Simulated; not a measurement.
# BaTe: a listed cell, distorted in several ways

A set of self-consistent runs on BaTe under moves of single atoms, random distortions, swapped elements, distortions that keep the symmetry, other functionals, to map its energy surface near the listed cell.

Method: DFT PBEsol, scalar-relativistic, plane waves, PAW.

1 further run of the same task is left out (set aside as unsound or not needed).

## Step 1: Starting point

Symmetry: Fm-3m, No. 225, cubic system. The conventional cell has a = 6.820 Å, b = 6.820 Å, c = 6.820 Å, α = 90.00°, β = 90.00°, γ = 90.00°. Around Ba (site symmetry m-3m) lie 6 Te at 3.41 Å. Te (site symmetry m-3m) is surrounded by 6 Ba at 3.41 Å.

As a file:

```
CELL_PARAMETERS angstrom
0.00000 3.41000 3.41000
3.41000 0.00000 3.41000
3.41000 3.41000 0.00000
ATOMIC_POSITIONS crystal
Ba 0.00000 0.00000 0.00000
Te 0.50000 0.50000 0.50000
```

The structure comes from the Crystallography Open Database.

## Step 2: A change within the space group

What differs from the listed cell: strain xx, yy, zz, yz, xz, xy = +4.5, +4.5, +4.5, +0.0, +0.0, +0.0 %.

Input file input.yaml:

```yaml
crystal:
  lattice:
    - [0.0, 3.563109, 3.563109]
    - [3.563109, 0.0, 3.563109]
    - [3.563109, 3.563109, 0.0]
  atoms:
    - { symbol: Ba, position: [0.0, 0.0, 0.0] }
    - { symbol: Te, position: [0.5, 0.5, 0.5] }
basis:
  ecutwfc: 420
kpoints:
  mp_grid: { grid: [8, 8, 8] }
hamiltonian:
  xc: pbesol
scf:
  occupations: { method: gaussian, width: 0.02 }
output:
  forces: true
  stress: true
  eigenvalues: true
```

On the command line:

```bash
$ dft run input.yaml --threads 1 --pin off --max-ram 1331MiB --backend cpu --events-out ev --progress --plain --runs-dir out
```

Log (excerpt; [...] marks lines left out):

```text
Warning: RAYON_NUM_THREADS=1 ignored (pool sized by the plan → 1); use --threads N
[...]
Pseudopotentials: kind: paw
Pseudopotential: Ba, paw, valence charge 10, recommended cutoff 420 eV (normal), Ba.paw
Pseudopotential: Te, paw, valence charge 16, recommended cutoff 420 eV (normal), Te.paw
Functional definition: PBEsol
[...]
Crystal: 2 atoms, lattice volume = 90.473 Å³
Basis set: ecut = 420 eV, 1807 PW (Γ), exchange–correlation on 72×72×72 points (8 copies of the dense FFT grid, shifted against one another)
Bands: 17, of which v1, the nominal top of the filled ones, is band 13 counted from 1 (12 counted from 0)
Symmetry: 48 space group operations
Space group: Fm-3m (ITA 225), of the structure as read, at distance tolerance 4.5e-5 Å
k-points: 29 of 512
[...]
SCF iter   1: F=—  HF=-12767.662950 eV  |F-HF|=—  |Δ(HF+E_count)|=         —  Δρ=1.94e-3  dr2=7.22e-3  ethr=1.77e-3  ⟨swp⟩=9.9  Hψ=3289  notcnv=0
[...]
SCF iter   6: F=-12767.660630 eV  HF=-12767.660630 eV  |F-HF|=5.17e-9  |Δ(HF+E_count)|=   3.37e-7  Δρ=3.72e-6  dr2=9.28e-9  ethr=3.85e-10  ⟨swp⟩=6.8  Hψ=2814  notcnv=0
[...]
SCF converged after 6 iterations
Free energy (F): -12767.660630 eV
[...]
E sigma→0 (E₀):  -12767.660630 eV
Fermi energy:    6.537042 eV
[...]
--- Forces (eV/Å), atoms counted from 1 ---
  atom   1  Ba    -0.00000000     0.00000000    -0.00000000
  atom   2  Te     0.00000000     0.00000000     0.00000000
[...]
--- Stress (GPa, compression-positive) ---
       -2.124311      -0.000000       0.000000
        0.000000      -2.124311      -0.000000
        0.000000      -0.000000      -2.124311
  P = ⅓ Tr σ = -2.1243 GPa (-21.243 kbar)
--- Band table (eV; the first three rows and the last of 29) ---
  k-point 0: bands = ["-29.1122", "-29.1122", "-29.1044", "-29.1044", "-29.1044", "-21.3044", "-6.4259", "-6.4259", "-6.4259", "-3.6960", "5.7278", "5.7278", "5.7278", "8.3424", "8.7004", "8.7004", "8.7004"]
[...]
```

Run time: 3.4 s. Hardware: 1 thread of an Arm CPU, shared host; peak memory 0.36 GiB.

## Step 3: Functional and cell changed: r2SCAN

Against the listed cell: strain xx, yy, zz, yz, xz, xy = -2.5, -2.5, -2.5, +0.0, +0.0, +0.0 %.

Input file input.yaml:

```yaml
crystal:
  lattice:
    - [0.0, 3.3256025, 3.3256025]
    - [3.3256025, 0.0, 3.3256025]
    - [3.3256025, 3.3256025, 0.0]
  atoms:
    - { symbol: Ba, position: [0.0, 0.0, 0.0] }
    - { symbol: Te, position: [0.5, 0.5, 0.5] }
basis:
  ecutwfc: 500
kpoints:
  mp_grid: { grid: [8, 8, 8] }
hamiltonian:
  xc: r2scan
scf:
  occupations: { method: gaussian, width: 0.02 }
output:
  forces: true
  stress: true
  eigenvalues: true
  populations: true
```

On the command line:

```bash
$ dft run input.yaml --threads 1 --pin off --max-ram 1331MiB --backend cpu --events-out ev --progress --plain --runs-dir out
```

Log (excerpt; [...] marks lines left out):

```text
Warning: RAYON_NUM_THREADS=1 ignored (pool sized by the plan → 1); use --threads N
[...]
[... 1 set-up line as earlier in the session ...]
Pseudopotential: Ba, paw, valence charge 10, recommended cutoff 500 eV (meta_gga), Ba.paw
Pseudopotential: Te, paw, valence charge 16, recommended cutoff 500 eV (meta_gga), Te.paw
Functional definition: r2SCAN
[...]
Crystal: 2 atoms, lattice volume = 73.560 Å³
Basis set: ecut = 500 eV, 1893 PW (Γ), exchange–correlation on 144×144×144 points (64 copies of the dense FFT grid, shifted against one another)
Bands: 17, of which v1, the nominal top of the filled ones, is band 13 counted from 1 (12 counted from 0)
[... 1 set-up line as earlier in the session ...]
Space group: Fm-3m (ITA 225), of the structure as read, at distance tolerance 4.2e-5 Å
k-points: 29 of 512
[...]
SCF converged after 6 iterations
Free energy (F): -12963.209985 eV
[...]
E sigma→0 (E₀):  -12963.209985 eV
Fermi energy:    8.695317 eV
[...]
--- Forces (eV/Å), atoms counted from 1 ---
  atom   1  Ba    -0.00000000     0.00000000    -0.00000000
  atom   2  Te     0.00000000    -0.00000000     0.00000000
[...]
--- Stress (GPa, compression-positive) ---
        8.173149      -0.000000       0.000000
        0.000000       8.173149       0.000000
        0.000000      -0.000000       8.173149
  P = ⅓ Tr σ = 8.1731 GPa (81.731 kbar)
--- Band table (eV; the first three rows and the last of 29) ---
  k-point 0: bands = ["-27.8045", "-27.8045", "-27.7882", "-27.7882", "-27.7882", "-19.3883", "-4.1821", "-4.1821", "-4.1821", "-2.2153", "7.9038", "7.9038", "7.9038", "11.2086", "11.2086", "11.2086", "12.0555"]
[...]
--- Löwdin populations: 2 sites ---
  site symbol       q [e]
     0     Ba      8.4205
     1     Te     17.2964
  spilling = 0.010890 (of n_electrons = 26.000000)
```

Run time: 8.5 s. Hardware: 1 thread of an Arm CPU, shared host; peak memory 0.55 GiB.

By site:

```tsv
atom	Löwdin electrons
Ba1	8.42
Te2	17.30
```

The Löwdin counts miss 0.28 of the 26 electrons, which the atomic orbitals do not span, so they are no charges.

## Step 4: A single atom displaced

Against the listed cell: atom 2 (Te) moved by 0.09 Å.

Input file input.yaml:

```yaml
crystal:
  lattice:
    - [0.0, 3.41, 3.41]
    - [3.41, 0.0, 3.41]
    - [3.41, 3.41, 0.0]
  atoms:
    - { symbol: Ba, position: [0.0, 0.0, 0.0] }
    - { symbol: Te, position: [0.5131964809, 0.4868035191, 0.5131964809] }
basis:
  ecutwfc: 420
kpoints:
  mp_grid: { grid: [8, 8, 8] }
hamiltonian:
  xc: pbesol
scf:
  occupations: { method: gaussian, width: 0.02 }
output:
  forces: true
  stress: true
  eigenvalues: true
  populations: true
```

On the command line:

```bash
$ dft run input.yaml --threads 1 --pin off --max-ram 1331MiB --backend cpu --events-out ev --progress --plain --runs-dir out
```

Log (excerpt; [...] marks lines left out):

```text
Warning: RAYON_NUM_THREADS=1 ignored (pool sized by the plan → 1); use --threads N
[...]
[... 4 set-up lines as earlier in the session ...]
[...]
Crystal: 2 atoms, lattice volume = 79.304 Å³
Basis set: ecut = 420 eV, 1471 PW (Γ), exchange–correlation on 72×72×72 points (8 copies of the dense FFT grid, shifted against one another)
Bands: 17, of which v1, the nominal top of the filled ones, is band 13 counted from 1 (12 counted from 0)
Symmetry: 8 space group operations
Space group: I4mm (ITA 107), of the structure as read, at distance tolerance 4.3e-5 Å
k-points: 59 of 512 (time reversal used)
[...]
SCF converged after 6 iterations
Free energy (F): -12767.673711 eV
[...]
E sigma→0 (E₀):  -12767.673711 eV
Fermi energy:    7.765154 eV
[...]
--- Forces (eV/Å), atoms counted from 1 ---
  atom   1  Ba    -0.00000000     0.25299665     0.00000000
  atom   2  Te    -0.00000000    -0.25302447     0.00000000
[...]
--- Stress (GPa, compression-positive) ---
        1.865786      -0.000000       0.000000
       -0.000000       2.210902       0.000000
        0.000000       0.000000       1.865786
  P = ⅓ Tr σ = 1.9808 GPa (19.808 kbar)
--- Band table (eV; the first three rows and the last of 59) ---
  k-point 0: bands = ["-27.8280", "-27.8279", "-27.8165", "-27.8161", "-27.8161", "-19.5646", "-4.7325", "-4.7250", "-4.7250", "-2.5967", "7.0864", "7.0864", "7.0887", "10.0073", "10.0221", "10.0221", "10.2495"]
[...]
--- Löwdin populations: 2 sites ---
  site symbol       q [e]
     0     Ba      8.4512
     1     Te     17.2442
  spilling = 0.011715 (of n_electrons = 26.000000)
```

Run time: 14 s. Hardware: 1 thread of an Arm CPU, shared host; peak memory 0.39 GiB.

Per atom:

```tsv
atom	Löwdin electrons
Ba1	8.45
Te2	17.24
```

The Löwdin counts miss 0.30 of the 26 electrons, which the atomic orbitals do not span, so they are no charges.

## Step 5: Random moves and strain, cell strained

Against the listed cell: strain xx, yy, zz, yz, xz, xy = +2.8, +2.9, +1.4, -0.6, +0.5, -0.2 %; atoms moved by 0.25 Å root mean square, at most 0.25 Å.

Input file input.yaml:

```yaml
crystal:
  lattice:
    - [0.0123442, 3.4893507, 3.4374505]
    - [3.5246442, -0.0244156, 3.4742103]
    - [3.5017972, 3.5032635, -0.0015686]
  atoms:
    - { symbol: Ba, position: [-0.0249545455, 0.0617052786, -0.0067727273] }
    - { symbol: Te, position: [0.5249545455, 0.4382947214, 0.5067727273] }
basis:
  ecutwfc: 420
kpoints:
  mp_grid: { grid: [8, 8, 8] }
hamiltonian:
  xc: pbesol
scf:
  occupations: { method: gaussian, width: 0.02 }
output:
  forces: true
  stress: true
  eigenvalues: true
```

On the command line:

```bash
$ dft run input.yaml --threads 1 --pin off --max-ram 1331MiB --backend cpu --events-out ev --progress --plain --runs-dir out
```

Log (excerpt; [...] marks lines left out):

```text
Warning: RAYON_NUM_THREADS=1 ignored (pool sized by the plan → 1); use --threads N
[...]
[... 4 set-up lines as earlier in the session ...]
[...]
Crystal: 2 atoms, lattice volume = 85.059 Å³
Basis set: ecut = 420 eV, 1661 PW (Γ), exchange–correlation on 72×72×72 points (8 copies of the dense FFT grid, shifted against one another)
Bands: 17, of which v1, the nominal top of the filled ones, is band 13 counted from 1 (12 counted from 0)
Symmetry: 1 space group operations
Space group: P1 (ITA 1), of the structure as read, at distance tolerance 4.4e-5 Å
k-points: 260 of 512 (time reversal used)
[...]
SCF iter   1: F=—  HF=-12767.417689 eV  |F-HF|=—  |Δ(HF+E_count)|=         —  Δρ=2.17e-3  dr2=8.20e-3  ethr=1.77e-3  ⟨swp⟩=10.7  Hψ=30531  notcnv=0
[...]
SCF iter   6: F=-12767.415067 eV  HF=-12767.415067 eV  |F-HF|=8.66e-9  |Δ(HF+E_count)|=   5.20e-7  Δρ=5.91e-6  dr2=2.13e-8  ethr=3.85e-10  ⟨swp⟩=4.6  Hψ=23455  notcnv=0
[...]
SCF converged after 6 iterations
Free energy (F): -12767.415067 eV
[...]
E sigma→0 (E₀):  -12767.415067 eV
Fermi energy:    7.124960 eV
[...]
--- Forces (eV/Å), atoms counted from 1 ---
  atom   1  Ba    -0.95838164     0.36374096    -0.60203869
  atom   2  Te     0.95838004    -0.36370385     0.60202433
[...]
--- Stress (GPa, compression-positive) ---
        3.055768       0.670255      -0.934350
        0.670255      -0.047978       0.518577
       -0.934350       0.518577       1.486152
  P = ⅓ Tr σ = 1.4980 GPa (14.980 kbar)
--- Band table (eV; the first three rows and the last of 260) ---
  k-point 0: bands = ["-28.5713", "-28.5697", "-28.5633", "-28.5578", "-28.5567", "-20.4488", "-5.6920", "-5.6346", "-5.6107", "-3.1733", "5.9965", "6.0141", "6.0529", "9.1124", "9.3230", "9.5430", "9.9093"]
[...]
```

Run time: 51 s. Hardware: 1 thread of an Arm CPU, shared host; peak memory 0.65 GiB.

Sizes of the forces (eV/Å): Ba1 1.19, Te2 1.19.

[end of part 1 of 2]
